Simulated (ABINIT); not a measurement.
# Mn2Ge (F-43m) in ABINIT: single point with LDA

Aim: the single point of Mn2Ge with LDA.

Everything below comes from runs of ABINIT 10.8.3 (patched build). Logs are shortened: lines on timing, memory, paths and dates and some standing lists are left out, and cuts for length are marked. The log counts tension as positive stress, the text compression.

## 1. Starting point

It takes space group F-43m (No. 216, cubic). The conventional cell has a = 5.462 Å, b = 5.462 Å, c = 5.462 Å, α = 90.00°, β = 90.00°, γ = 90.00°. Ge (site symmetry -43m) is surrounded by 4 Mn at 2.37 Å. Mn (site symmetry -43m) is surrounded by 4 Mn at 2.37 Å. Around Mn (site symmetry -43m) lie 4 Ge at 2.37 Å and 4 Mn at 2.37 Å.

The cell comes from a database or a generator and needn't be the stable form of this composition.

## 2. Single point, LDA, collinear spin, ferromagnetic start

Input file run.abi:

```
pp_dirpath "./"
pseudos "Ge.upf, Mn.upf"

acell 3.8621592561 3.8621592561 3.8621592561 Angstrom
rprim
     0.0000000000     0.7071067812     0.7071067812
     0.7071067812     0.0000000000     0.7071067812
     0.7071067812     0.7071067812     0.0000000000
ntypat 2
znucl 32 25
natom 3
typat 1 2 2
xred
     0.7500000000     0.7500000000     0.7500000000
     0.2500000000     0.2500000000     0.2500000000
     0.0000000000     0.0000000000     0.0000000000

ecut 46.0

kptopt 1
ngkpt 6 6 6
nshiftk 1
shiftk 0.0 0.0 0.0

ixc 7

nband 29
occopt 3
tsmear 0.00183747

nsppol 2
spinat
     0.0000000000     0.0000000000     0.0000000000
     0.0000000000     0.0000000000     4.0000000000
     0.0000000000     0.0000000000     4.0000000000

nstep 100
tolvrs 1.0e-10

iomode 3
prtwf 0
prtden 0
prteig 0
prtebands 0
enunit 2
```

Potentials or basis: PseudoDojo NC SR LDA v0.4.1 standard.

Started as:

```console
mpirun --bind-to none -np 4 abinit run.abi > log 2>&1
```

run.abo:

```text
.Version 10.8.3 of ABINIT
 Symmetries : space group F-4 3 m (#216); Bravais cF (face-center cubic)
================================================================================
 Values of the parameters that define the memory need of the present run
     intxc =       0    ionmov =       0      iscf =       7    lmnmax =       6
     lnmax =       6     mgfft =      48  mpssoang =       3    mqgrid =    3001
     natom =       3  nloc_mem =       1    nspden =       2   nspinor =       1
    nsppol =       2      nsym =      24    n1xccc =    2501    ntypat =       2
    occopt =       3   xclevel =       1
       mpw =        4110          nfft =      110592          nkpt =          16
================================================================================
================================================================================

--------------------------------------------------------------------------------
------------- Echo of variables that govern the present computation ------------
--------------------------------------------------------------------------------
 -outvars: echo values of preprocessed input variables --------
            acell      7.2984232487E+00  7.2984232487E+00  7.2984232487E+00 Bohr
              amu      7.26100000E+01  5.49380500E+01
             ecut      4.60000000E+01 Hartree
           enunit           2
              ixc           7
         kptrlatt        6    0    0      0    6    0      0    0    6
          kptrlen      4.37905395E+01
            natom           3
            nband          29
            ngfft          48      48      48
             nkpt          16
           nspden           2
           nsppol           2
            nstep         100
             nsym          24
           ntypat           2
           occopt           3
           prtden           0
        prtebands           0
           prteig           0
            prtwf           0
            rprim      0.0000000000E+00  7.0710678120E-01  7.0710678120E-01
                       7.0710678120E-01  0.0000000000E+00  7.0710678120E-01
                       7.0710678120E-01  7.0710678120E-01  0.0000000000E+00
          spgroup         216
           spinat      0.0000000000E+00  0.0000000000E+00  0.0000000000E+00
                       0.0000000000E+00  0.0000000000E+00  4.0000000000E+00
                       0.0000000000E+00  0.0000000000E+00  4.0000000000E+00
           tolvrs      1.00000000E-10
           tsmear      1.83747000E-03 Hartree
            typat      1  2  2
           xangst      4.0964385001E+00  4.0964385001E+00  4.0964385001E+00
                       1.3654795000E+00  1.3654795000E+00  1.3654795000E+00
                       0.0000000000E+00  0.0000000000E+00  0.0000000000E+00
            xcart      7.7411468568E+00  7.7411468568E+00  7.7411468568E+00
                       2.5803822856E+00  2.5803822856E+00  2.5803822856E+00
                       0.0000000000E+00  0.0000000000E+00  0.0000000000E+00
             xred      7.5000000000E-01  7.5000000000E-01  7.5000000000E-01
                       2.5000000000E-01  2.5000000000E-01  2.5000000000E-01
                       0.0000000000E+00  0.0000000000E+00  0.0000000000E+00
            znucl       32.00000   25.00000

================================================================================

 chkinp: Checking input parameters for consistency.

================================================================================
== DATASET  1 ==================================================================

--- !DatasetInfo
iteration_state: {dtset: 1, }
dimensions: {natom: 3, nkpt: 16, mband: 29, nsppol: 2, nspinor: 1, nspden: 2, mpw: 4110, }
cutoff_energies: {ecut:  46.0, pawecutdg:  -1.0, }
electrons: {nelect:   4.40000000E+01, charge:   0.00000000E+00, occopt:   3.00000000E+00, tsmear:   1.83747000E-03, }
meta: {optdriver: 0, ionmov: 0, optcell: 0, iscf: 7, paral_kgb: 0, }
...

 Exchange-correlation functional for the present dataset will be:
  LDA: Perdew-Wang 92 LSD fit to Ceperley-Alder data - ixc=7
  J.P.Perdew and Y.Wang, PRB 45, 13244 (1992)

[... 102 lines left out ...]
 ------------------------------------------------------------------------------------------------------------
  Sum:                18.908445    18.908446     37.816891    -0.000001
 Total magnetization (from the atomic spheres):               -0.000001
 Total magnetization (exact up - dn):                         -0.000001

================================================================================

 ----iterations are completed or convergence reached----

 Mean square residual over all n,k,spin=   50.022E-09; max=  26.505E-06
 reduced coordinates (array xred) for    3 atoms
       0.750000000000      0.750000000000      0.750000000000
       0.250000000000      0.250000000000      0.250000000000
       0.000000000000      0.000000000000      0.000000000000
 rms dE/dt=  5.4315E-30; max dE/dt=  8.4145E-30; dE/dt below (all hartree)
    1       0.000000000000      0.000000000000      0.000000000000
    2      -0.000000000000     -0.000000000000      0.000000000000
    3      -0.000000000000     -0.000000000000      0.000000000000

 cartesian coordinates (angstrom) at end:
    1      4.09643850009399     4.09643850009399     4.09643850009399
    2      1.36547950003133     1.36547950003133     1.36547950003133
    3      0.00000000000000     0.00000000000000     0.00000000000000

 cartesian forces (hartree/bohr) at end:
    1      0.00000000000000     0.00000000000000    -0.00000000000000
    2     -0.00000000000000    -0.00000000000000     0.00000000000000
    3      0.00000000000000     0.00000000000000     0.00000000000000
 frms,max,avg= 6.3730189E-31 1.2228590E-30   0.000E+00  0.000E+00  0.000E+00 h/b

 cartesian forces (eV/Angstrom) at end:
    1      0.00000000000000     0.00000000000000    -0.00000000000000
    2     -0.00000000000000    -0.00000000000000     0.00000000000000
    3      0.00000000000000     0.00000000000000     0.00000000000000
 frms,max,avg= 3.2771381E-29 6.2881936E-29   0.000E+00  0.000E+00  0.000E+00 e/A
 length scales=  7.298423248669  7.298423248669  7.298423248669 bohr
              =  3.862159256100  3.862159256100  3.862159256100 angstroms
 Fermi (or HOMO) energy (hartree) =   0.34449   Average Vxc (hartree)=  -0.48476
 Magnetization (Bohr magneton)=  8.80951490E-07
 Total spin up =  2.19999996E+01   Total spin down =  2.20000004E+01
 Eigenvalues (hartree) for nkpt=  16  k points, SPIN UP:
 kpt#   1, nband= 29, wtk=  0.00463, kpt=  0.0000  0.0000  0.0000 (reduced coord)
  -2.54127   -2.52694   -1.40824   -1.40824   -1.40824   -1.39205   -1.39205   -1.39205
  -0.53990   -0.53990   -0.53990   -0.53937   -0.53937   -0.06297    0.24677    0.24677
   0.24677    0.26073    0.26073    0.30678    0.30678    0.30678    0.38483    0.38483
   0.53246    0.53246    0.53246    0.53461    0.67445
      occupation numbers for kpt#   1
   1.00000    1.00000    1.00000    1.00000    1.00000    1.00000    1.00000    1.00000
   1.00000    1.00000    1.00000    1.00000    1.00000    1.00000    1.00000    1.00000
   1.00000    1.00000    1.00000    1.00000    1.00000    1.00000    0.00000    0.00000
   0.00000    0.00000    0.00000    0.00000    0.00000
 prteigrs : prtvol=0 or 1, do not print more k-points.

 Eigenvalues (hartree) for nkpt=  16  k points, SPIN DOWN:
 kpt#   1, nband= 29, wtk=  0.00463, kpt=  0.0000  0.0000  0.0000 (reduced coord)
  -2.54127   -2.52694   -1.40824   -1.40824   -1.40824   -1.39205   -1.39205   -1.39205
  -0.53990   -0.53990   -0.53990   -0.53937   -0.53937   -0.06297    0.24677    0.24677
   0.24677    0.26073    0.26073    0.30678    0.30678    0.30678    0.38483    0.38483
   0.53246    0.53246    0.53246    0.53461    0.67445
      occupation numbers for kpt#   1
   1.00000    1.00000    1.00000    1.00000    1.00000    1.00000    1.00000    1.00000
   1.00000    1.00000    1.00000    1.00000    1.00000    1.00000    1.00000    1.00000
   1.00000    1.00000    1.00000    1.00000    1.00000    1.00000    0.00000    0.00000
   0.00000    0.00000    0.00000    0.00000    0.00000
 prteigrs : prtvol=0 or 1, do not print more k-points.

 Fermi (or HOMO) energy (eV) =   9.37418   Average Vxc (eV)= -13.19089
 Eigenvalues (   eV  ) for nkpt=  16  k points, SPIN UP:
 kpt#   1, nband= 29, wtk=  0.00463, kpt=  0.0000  0.0000  0.0000 (reduced coord)
 -69.15139  -68.76165  -38.32011  -38.32011  -38.32011  -37.87960  -37.87960  -37.87960
 -14.69137  -14.69137  -14.69137  -14.67712  -14.67712   -1.71357    6.71498    6.71498
   6.71498    7.09476    7.09476    8.34788    8.34788    8.34788   10.47180   10.47180
  14.48900   14.48900   14.48900   14.54744   18.35264
 prteigrs : prtvol=0 or 1, do not print more k-points.

 Eigenvalues (   eV  ) for nkpt=  16  k points, SPIN DOWN:
 kpt#   1, nband= 29, wtk=  0.00463, kpt=  0.0000  0.0000  0.0000 (reduced coord)
 -69.15140  -68.76165  -38.32011  -38.32011  -38.32011  -37.87960  -37.87960  -37.87960
 -14.69137  -14.69137  -14.69137  -14.67712  -14.67712   -1.71357    6.71499    6.71499
   6.71499    7.09476    7.09476    8.34788    8.34788    8.34788   10.47180   10.47180
  14.48900   14.48900   14.48900   14.54744   18.35263
 prteigrs : prtvol=0 or 1, do not print more k-points.

--- !EnergyTerms
iteration_state     : {dtset: 1, }
comment             : Components of total free energy in Hartree
kinetic             :  1.62898693179949E+02
hartree             :  7.83657392546545E+01
xc                  : -5.76770649080605E+01
Ewald energy        : -1.99446852720863E+02
psp_core            :  1.00786169441225E+01
local_psp           : -2.39936459075109E+02
non_local_psp       : -6.11169773003831E+01
internal            : -3.06834304625690E+02
'-kT*entropy'       : -6.03206762033336E-04
total_energy        : -3.06834907832452E+02
total_energy_eV     : -8.34940319077884E+03
band_energy         : -2.80653222742459E+01
...

 Cartesian components of stress tensor (hartree/bohr^3)
  sigma(1 1)=  4.37528651E-04  sigma(3 2)=  0.00000000E+00
  sigma(2 2)=  4.37528651E-04  sigma(3 1)=  0.00000000E+00
  sigma(3 3)=  4.37528651E-04  sigma(2 1)=  0.00000000E+00

-Cartesian components of stress tensor (GPa)         [Pressure= -1.2873E+01 GPa]
- sigma(1 1)=  1.28725373E+01  sigma(3 2)=  0.00000000E+00
- sigma(2 2)=  1.28725373E+01  sigma(3 1)=  0.00000000E+00
- sigma(3 3)=  1.28725373E+01  sigma(2 1)=  0.00000000E+00

== END DATASET(S) ==============================================================
================================================================================

 -outvars: echo values of variables after computation  --------
            acell      7.2984232487E+00  7.2984232487E+00  7.2984232487E+00 Bohr
           etotal     -3.0683490783E+02
            fcart      4.0761965627E-31  4.0761965627E-31 -1.2228589688E-30
                      -4.0761965627E-31 -4.0761965627E-31  1.2228589688E-30
                       0.0000000000E+00  0.0000000000E+00  0.0000000000E+00
            rprim      0.0000000000E+00  7.0710678120E-01  7.0710678120E-01
                       7.0710678120E-01  0.0000000000E+00  7.0710678120E-01
                       7.0710678120E-01  7.0710678120E-01  0.0000000000E+00
           strten      4.3752865054E-04  4.3752865054E-04  4.3752865054E-04
                       0.0000000000E+00  0.0000000000E+00  0.0000000000E+00
           xangst      4.0964385001E+00  4.0964385001E+00  4.0964385001E+00
                       1.3654795000E+00  1.3654795000E+00  1.3654795000E+00
                       0.0000000000E+00  0.0000000000E+00  0.0000000000E+00
             xred      7.5000000000E-01  7.5000000000E-01  7.5000000000E-01
                       2.5000000000E-01  2.5000000000E-01  2.5000000000E-01
                       0.0000000000E+00  0.0000000000E+00  0.0000000000E+00
 Calculation completed.
```

It took 83 s on 4 MPI ranks of Arm Neoverse V1, shared host; peak memory 0.44 GiB.

What came out:

```yaml
Free_energy: -8349.4032 eV
Pressure: -12.9 GPa
Band_gap_on_the_k_mesh: none (metal or under the smearing width)
Net_moment: 0.00 μB per cell
Valence_electrons_inside_the_program's_atomic_spheres: Ge 11.65; Mn 13.00, 13.17
```

Caveat: the starting moments collapsed, and a magnetic state may lie lower.
